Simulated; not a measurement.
**Cl₂FH₃OSi₂: one molecule under many settings**

Aim: run Cl₂FH₃OSi₂ under a spread of inputs, and see what each costs and gives.

Method: the settings change from run to run; program: unnamed code, Gaussian basis.

### 1 The geometry

The structure was relaxed beforehand with PBE0-D4 in a triple-zeta def2 set.

SMILES `O[Si@H](Cl)[Si@H](F)Cl`, 9 atoms, charge 0, spin multiplicity 1.

Atoms are counted from 1 here; the program's logs count them from 0.

Bond lengths: O1–Si2 1.635 Å, O1–H7 0.960 Å, Si2–Cl3 2.054 Å, Si2–Si4 2.348 Å, Si2–H8 1.478 Å, Si4–F5 1.593 Å, Si4–Cl6 2.054 Å, Si4–H9 1.481 Å. Angles: Si2–O1–H7 117.6°, O1–Si2–Cl3 112.1°, O1–Si2–Si4 109.0°, O1–Si2–H8 106.1°, Cl3–Si2–Si4 105.6°, Cl3–Si2–H8 108.5°, Si4–Si2–H8 115.7°, Si2–Si4–F5 111.6°, Si2–Si4–Cl6 104.9°, Si2–Si4–H9 116.7°, F5–Si4–Cl6 108.6°, F5–Si4–H9 107.4°, Cl6–Si4–H9 107.4°.

### 2 B2PLYP/def2-TZVPP

Options: charge -1, multiplicity 2, density fitting with cc-pVTZ-jkfit, the search for lower states set to full.

in.yaml reads:

```yaml
crystal:
  periodic: [false, false, false]
  atoms:
    - {symbol: O, position_ang: [-0.993191, 1.699581, 0.460124]}
    - {symbol: Si, position_ang: [0.433829, 0.902397, 0.410349]}
    - {symbol: Cl, position_ang: [1.643452, 1.576524, -1.107053]}
    - {symbol: Si, position_ang: [0.028624, -1.361645, -0.063509]}
    - {symbol: F, position_ang: [1.349350, -2.103470, -0.556377]}
    - {symbol: Cl, position_ang: [-1.326436, -1.343647, -1.607669]}
    - {symbol: H, position_ang: [-1.594541, 1.582904, -0.279327]}
    - {symbol: H, position_ang: [1.102489, 1.177513, 1.698954]}
    - {symbol: H, position_ang: [-0.555075, -2.176357, 1.027308]}
basis:
  gaussian: {orbitals: def2-TZVPP, fitting: {mean_field: cc-pVTZ-jkfit}}
total_charge: -1
magnetization: {spin_polarized: true, initial_magnetization: 1}
hamiltonian: {xc: {name: B2PLYP}}
scf: {lower_state_search: full}
output: {forces: true}
```

Command:

```console
$ dft run in.yaml --threads 4 --pin off --events-out ev --progress --plain --max-ram 10444MiB
```

What it wrote, shortened:

```text
Functional definition: B2PLYP
  name "B2PLYP"
  cite "Grimme, J. Chem. Phys. 124, 034108 (2006) doi:10.1063/1.2148954"
  cite "Becke, Phys. Rev. A 38, 3098 (1988) doi:10.1103/PhysRevA.38.3098"
  cite "Lee, Yang & Parr, Phys. Rev. B 37, 785 (1988) doi:10.1103/PhysRevB.37.785"
[...]
732 factors; integrals over basis functions are off by at most 1.4e0 eV
[...]
mean field -45595.77382835 eV, -1675.6137822662 hartree, gradient 9.2e-6 eV, S^2 0.754266; 8 other end points of the search recorded, 0 dependent functions left out
22 core orbitals not correlated: weight in the atoms' cores, before any rotation towards them, 1.000 or more for the frozen orbitals, at most 0.000 for the correlated occupied ones
reference -45595.77402212 eV, -1675.6137893874 hartree; 20, 19 occupied and 230, 231 virtual orbitals, 732 factors
second order -37.06044733 eV of doubles, -0.00000000 eV of singles
[...]
Total energy: -45605.78034290 eV, -1675.9815148935 hartree
Atom 0 at    -0.993191     1.699581     0.460124 Å, force    -0.459360     1.525336     0.363058 eV/Å
Atom 1 at     0.433829     0.902397     0.410349 Å, force    -0.005736    -2.890121     0.828186 eV/Å
Atom 2 at     1.643452     1.576524    -1.107053 Å, force     0.545920     0.774947    -0.867445 eV/Å
Atom 3 at     0.028624    -1.361645    -0.063509 Å, force     0.149167     2.440159     2.433440 eV/Å
Atom 4 at     1.349350    -2.103470    -0.556377 Å, force     0.546337    -1.034049    -0.984602 eV/Å
Atom 5 at    -1.326436    -1.343647    -1.607669 Å, force    -0.640801    -0.712810    -1.567305 eV/Å
Atom 6 at    -1.594541     1.582904    -0.279327 Å, force    -0.072676    -0.290336    -0.180528 eV/Å
Atom 7 at     1.102489     1.177513     1.698954 Å, force    -0.161002     0.350593     0.031086 eV/Å
Atom 8 at    -0.555075    -2.176357     1.027308 Å, force     0.098150    -0.163719    -0.055890 eV/Å
Dipole moment:    -0.150308     0.042754    -0.302271 e Å
```

Run time: 69 s. Hardware: 4 threads of Arm Neoverse V2, shared host; peak memory 1.2 GiB.

Largest force 3.449 eV/Å, ⟨S²⟩ 0.754.

### 3 B97M-V/6-31++G**

Options: coordinates scaled by 0.96, relativity set to scalar.

in.yaml reads:

```yaml
crystal:
  periodic: [false, false, false]
  atoms:
    - {symbol: O, position_ang: [-0.953463, 1.631597, 0.441719]}
    - {symbol: Si, position_ang: [0.416475, 0.866301, 0.393935]}
    - {symbol: Cl, position_ang: [1.577714, 1.513463, -1.062771]}
    - {symbol: Si, position_ang: [0.027479, -1.307180, -0.060968]}
    - {symbol: F, position_ang: [1.295376, -2.019331, -0.534122]}
    - {symbol: Cl, position_ang: [-1.273379, -1.289901, -1.543362]}
    - {symbol: H, position_ang: [-1.530760, 1.519588, -0.268154]}
    - {symbol: H, position_ang: [1.058389, 1.130413, 1.630995]}
    - {symbol: H, position_ang: [-0.532872, -2.089303, 0.986216]}
basis:
  gaussian: {orbitals: "6-31++G**"}
hamiltonian: {xc: {name: B97M-V}, pseudopotentials: {relativity: scalar}}
output: {forces: true}
```

Launched as before.

What it wrote, shortened:

```text
Functional definition: B97M-V
  name "B97M-V"
  cite "Mardirossian & Head-Gordon, J. Chem. Phys. 142, 074111 (2015) doi:10.1063/1.4907719"
  cite "Becke, J. Chem. Phys. 107, 8554 (1997) doi:10.1063/1.475007"
  cite "Vydrov & Van Voorhis, J. Chem. Phys. 133, 244103 (2010) doi:10.1063/1.3521275"
  # Of w^i u^j: cxij and so on, Table III.
[...]
  gx(w, u) = cx00 + cx01*u + cx02*u^2 + (cx10 + cx11*u)*w
  gss(w, u) = css00 + css02*u^2 + css10*w + (css32*w^3 + css42*w^4)*u^2
  gos(w, u) = cos00 + cos01*u + cos03*u^3 + cos10*w + cos32*w^3*u^2
[...]
      + integral(e_c_pw_mod_opposite_spin*gos(b97_w_opposite, b97_u_opposite)) + vv10(b, c)
1440 factors; their error is unknown
[...]
mean field -45705.83708242 eV, -1679.6585322498 hartree, gradient 1.9e-5 eV, S^2 0.000000; 0 other end points of the search recorded, 0 dependent functions left out
[...]
Total energy: -45705.83722530 eV, -1679.6585375006 hartree
Relativity: scalar
Atom 0 at    -0.953463     1.631597     0.441719 Å, force    -1.305762     1.673540     1.660814 eV/Å
Atom 1 at     0.416475     0.866301     0.393935 Å, force     1.256522    -1.299027     0.722275 eV/Å
Atom 2 at     1.577714     1.513463    -1.062771 Å, force     1.267912     0.706657    -1.552536 eV/Å
Atom 3 at     0.027479    -1.307180    -0.060968 Å, force    -1.227547     1.126202     1.486422 eV/Å
Atom 4 at     1.295376    -2.019331    -0.534122 Å, force     2.958136    -1.656627    -1.088241 eV/Å
Atom 5 at    -1.273379    -1.289901    -1.543362 Å, force    -1.411691     0.013395    -1.579050 eV/Å
Atom 6 at    -1.530760     1.519588    -0.268154 Å, force    -1.606322    -0.117679    -1.671627 eV/Å
Atom 7 at     1.058389     1.130413     1.630995 Å, force     0.571447     0.201217     1.081002 eV/Å
Atom 8 at    -0.532872    -2.089303     0.986216 Å, force    -0.502694    -0.647679     0.940941 eV/Å
Dipole moment:    -0.229647    -0.011222     0.138276 e Å
```

It took 9 s on 4 threads of Arm Neoverse V2, shared host.

Largest force 3.561 eV/Å, dipole 1.29 D.

### 4 PBE0-DH/6-31++G**

Options: multiplicity 3, atoms shaken by 0.03 Å, relativity set to none.

in.yaml reads:

```yaml
crystal:
  periodic: [false, false, false]
  atoms:
    - {symbol: O, position_ang: [-1.001738, 1.700633, 0.477880]}
    - {symbol: Si, position_ang: [0.413257, 0.833844, 0.443209]}
    - {symbol: Cl, position_ang: [1.622939, 1.573438, -1.156003]}
    - {symbol: Si, position_ang: [-0.021215, -1.308626, -0.045918]}
    - {symbol: F, position_ang: [1.344052, -2.113345, -0.543520]}
    - {symbol: Cl, position_ang: [-1.330714, -1.349590, -1.637769]}
    - {symbol: H, position_ang: [-1.675316, 1.542131, -0.293597]}
    - {symbol: H, position_ang: [1.077083, 1.204204, 1.698403]}
    - {symbol: H, position_ang: [-0.532745, -2.166534, 1.020668]}
basis:
  gaussian: {orbitals: "6-31++G**"}
magnetization: {spin_polarized: true, initial_magnetization: 2}
hamiltonian: {xc: {name: PBE0-DH}, pseudopotentials: {relativity: none}}
```

Launched as before.

What it wrote, shortened:

```text
Functional definition: PBE0-DH
  name "PBE0-DH"
  cite "Brémond & Adamo, J. Chem. Phys. 135, 024106 (2011) doi:10.1063/1.3604569"
  cite "Perdew, Burke & Ernzerhof, Phys. Rev. Lett. 77, 3865 (1996) doi:10.1103/PhysRevLett.77.3865"
[...]
1252 factors; integrals over basis functions are off by at most 9.7e-4 eV
[...]
mean field -45585.28752561 eV, -1675.2284177484 hartree, gradient 7.4e-6 eV, S^2 2.007470; 4 other end points of the search recorded, 0 dependent functions left out
22 core orbitals not correlated: weight in the atoms' cores, before any rotation towards them, 1.000 or more for the frozen orbitals, at most 0.000 for the correlated occupied ones
reference -45585.28757839 eV, -1675.2284196880 hartree; 20, 18 occupied and 106, 108 virtual orbitals, 1252 factors
second order -28.16687205 eV of doubles, -0.00000000 eV of singles
Total energy: -45588.80843739 eV, -1675.3578088699 hartree
```

It took 13 s on 4 threads of Arm Neoverse V2, shared host; peak memory 0.64 GiB.

⟨S²⟩ 2.007.

### 5 rPW86-PBE/aug-pcseg-2

This run has multiplicity 3, restricted open-shell orbitals, atoms shaken by 0.03 Å, finite nuclei.

in.yaml reads:

```yaml
crystal:
  periodic: [false, false, false]
  atoms:
    - {symbol: O, position_ang: [-0.944662, 1.752528, 0.457608]}
    - {symbol: Si, position_ang: [0.393500, 0.860473, 0.385287]}
    - {symbol: Cl, position_ang: [1.687388, 1.652390, -1.130328]}
    - {symbol: Si, position_ang: [-0.004258, -1.345122, -0.031188]}
    - {symbol: F, position_ang: [1.329198, -2.053090, -0.538331]}
    - {symbol: Cl, position_ang: [-1.346695, -1.353136, -1.587177]}
    - {symbol: H, position_ang: [-1.608203, 1.602359, -0.235314]}
    - {symbol: H, position_ang: [1.119787, 1.195687, 1.699264]}
    - {symbol: H, position_ang: [-0.522374, -2.215113, 1.004873]}
basis:
  gaussian: {orbitals: aug-pcseg-2, nuclear_model: gaussian}
magnetization: {spin_polarized: false, initial_magnetization: 2}
hamiltonian: {xc: {name: rPW86-PBE}}
```

Launched as before.

What it wrote, shortened:

```text
Functional definition: rPW86-PBE
  name "rPW86-PBE"
  cite "Murray, Lee & Langreth, J. Chem. Theory Comput. 5, 2754 (2009) doi:10.1021/ct900365q"
  cite "Perdew, Burke & Ernzerhof, Phys. Rev. Lett. 77, 3865 (1996) doi:10.1103/PhysRevLett.77.3865"
  parent pbe
[...]
1883 factors; their error is unknown
[...]
mean field -45663.61317896 eV, -1678.1068324182 hartree, gradient 6.1e-6 eV, S^2 2.000000; 10 other end points of the search recorded, 0 dependent functions left out
reference -45663.61338999 eV, -1678.1068401733 hartree; 42, 40 occupied and 319, 321 virtual orbitals, 1883 factors
Total energy: -45663.61338999 eV, -1678.1068401733 hartree
```

Wall time 1.9 min (4 threads of Arm Neoverse V2, shared host); peak memory 2.2 GiB.

### 6 LC-wPBE/aug-cc-pVDZ

Set apart from the defaults: atoms shaken by 0.15 Å, relativity set to scalar.

in.yaml reads:

```yaml
crystal:
  periodic: [false, false, false]
  atoms:
    - {symbol: O, position_ang: [-1.184397, 1.746974, 0.133326]}
    - {symbol: Si, position_ang: [0.303567, 0.706821, 0.522631]}
    - {symbol: Cl, position_ang: [1.327566, 1.417341, -1.103565]}
    - {symbol: Si, position_ang: [-0.029495, -1.140196, -0.438732]}
    - {symbol: F, position_ang: [1.209474, -2.169667, -0.899419]}
    - {symbol: Cl, position_ang: [-1.172149, -1.493517, -1.827242]}
    - {symbol: H, position_ang: [-1.966546, 1.559661, -0.405038]}
    - {symbol: H, position_ang: [1.077784, 0.938476, 1.571814]}
    - {symbol: H, position_ang: [-0.828437, -2.210694, 1.044122]}
basis:
  gaussian: {orbitals: aug-cc-pVDZ}
hamiltonian: {xc: {name: LC-wPBE}, pseudopotentials: {relativity: scalar}}
output: {forces: true}
```

Same command.

What it wrote, shortened:

```text
Functional definition: LC-wPBE
  name "LC-wPBE"
  cite "Vydrov & Scuseria, J. Chem. Phys. 125, 234109 (2006) doi:10.1063/1.2409292"
  cite "Heyd & Scuseria, J. Chem. Phys. 120, 7274 (2004) doi:10.1063/1.1668634"
  cite "Ernzerhof & Perdew, J. Chem. Phys. 109, 3313 (1998) doi:10.1063/1.476928"
  cite "Perdew, Burke & Ernzerhof, Phys. Rev. Lett. 77, 3865 (1996) doi:10.1103/PhysRevLett.77.3865"
  parent pbe
[...]
1855 factors; their error is unknown
730 factors; integrals over basis functions are off by at most 2.5e-5 eV
[...]
mean field -45701.35870073 eV, -1679.4939547584 hartree, gradient 4.0e-5 eV, S^2 0.000000; 0 other end points of the search recorded, 0 dependent functions left out
[...]
reference -45701.35870075 eV, -1679.4939547592 hartree; 41, 41 occupied and 140, 140 virtual orbitals, 1855 factors
Total energy: -45701.35870075 eV, -1679.4939547592 hartree
Relativity: scalar
Atom 0 at    -1.184397     1.746974     0.133326 Å, force     2.052349    -1.236231     1.865117 eV/Å
Atom 1 at     0.303567     0.706821     0.522631 Å, force    -4.695418     4.207145    -4.523259 eV/Å
Atom 2 at     1.327566     1.417341    -1.103565 Å, force     1.376393     0.580296    -0.819846 eV/Å
Atom 3 at    -0.029495    -1.140196    -0.438732 Å, force     2.065820    -6.313079     6.281775 eV/Å
Atom 4 at     1.209474    -2.169667    -0.899419 Å, force     0.215782     1.140431     0.699697 eV/Å
Atom 5 at    -1.172149    -1.493517    -1.827242 Å, force    -4.598346    -0.258830    -5.276302 eV/Å
Atom 6 at    -1.966546     1.559661    -0.405038 Å, force     0.583472    -0.626858     0.287948 eV/Å
Atom 7 at     1.077784     0.938476     1.571814 Å, force     1.718999     0.743138     3.686359 eV/Å
Atom 8 at    -0.828437    -2.210694     1.044122 Å, force     1.280949     1.763990    -2.201489 eV/Å
Dipole moment:    -0.181034     0.271118     0.195908 e Å
```

It took 4.2 s on 4 threads of Arm Neoverse V2, shared host.

Largest force 9.142 eV/Å, dipole 1.83 D.

(Part 1 of 2 ends here.)
